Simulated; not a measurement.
# CoCl2O2: the effect of fixed moment

The system is CoCl2O2.

```
Co Cl O
1.0
     3.58087   -3.92695    0.00000
     3.58087    3.92695    0.00000
    -0.42040    0.00000    3.45761
Co Cl O
1 2 2
Direct
  0.00000 0.00000 0.00000
  0.76552 0.76552 0.42794
  0.23448 0.23448 0.57206
  0.79184 0.20816 0.00000
  0.20816 0.79184 0.00000
```

The cell comes from a database or a generator and needn't be the stable form of this composition.

Alike in all runs:

| Property | Result |
| --- | --- |
| Program | unnamed code |
| Task | single point |
| Functional | PBE |
| Potentials or basis | built-in PAW |
| Cutoff | 420 eV (not typed: the program's choice for these potentials) |
| k mesh | 4 × 4 × 7 |
| Occupations | fermi-dirac, width 0.05 eV |

```tsv
fixed moment	spin	starting moments	energy over the lowest run (meV/atom)	pressure (GPa)	largest force (eV/Å)
0	collinear spin, program default start	-	23.5	-1.8	0.56
0.5	collinear spin, ferromagnetic start	[0.5, 0.0, 0.0, 0.0, 0.0] μB	10.8	-1.5	0.60
1	collinear spin, ferromagnetic start	[1.0, 0.0, 0.0, 0.0, 0.0] μB	0.0	-1.4	0.58
1.5	collinear spin, ferromagnetic start	[1.5, 0.0, 0.0, 0.0, 0.0] μB	25.6	-0.9	0.29
2	collinear spin, ferromagnetic start	[2.0, 0.0, 0.0, 0.0, 0.0] μB	45.9	-0.3	0.30
2.5	collinear spin, ferromagnetic start	[2.5, 0.0, 0.0, 0.0, 0.0] μB	54.9	0.5	0.81
3	collinear spin, ferromagnetic start	[3.0, 0.0, 0.0, 0.0, 0.0] μB	68.5	1.3	1.15
4	collinear spin, ferromagnetic start	[4.0, 0.0, 0.0, 0.0, 0.0] μB	?	?	?
```

Problem. What does the run with fixed moment 4 give?

Solution. Energy over the lowest run 97.8 meV/atom; pressure 3.0 GPa; largest force 2.49 eV/Å.

Worked out: The energy over the lowest run follows no smooth curve through the other rows. A parabola through the other rows of the pressure, of slope 2.5 GPa per unit of fixed moment there, extrapolates to 3.5 GPa, against the run's 3.0. The largest force follows no smooth curve through the other rows.

Caveats: the total moment is fixed, so each spin has its own Fermi level; the thresholds are loose for stress; a cell with one magnetic atom can't hold antiferromagnetic order, which such compounds often take (some runs); forces of over 1 eV/Å show positions far from the minimum, so gaps and moduli don't describe the material at rest (some runs).

Timing: 8 timed runs behind this (PBE single point; inputs of 5 atoms) took 5.6 to 11 s of wall time each (median 10 s), on 2 threads of Arm Neoverse V2. Launch command: `dft run input.yaml --threads 2 --pin off --max-ram 5632MiB --backend cpu --events-out ev --progress --plain --runs-dir out`. The hosts were shared with other jobs. The program was a development build.
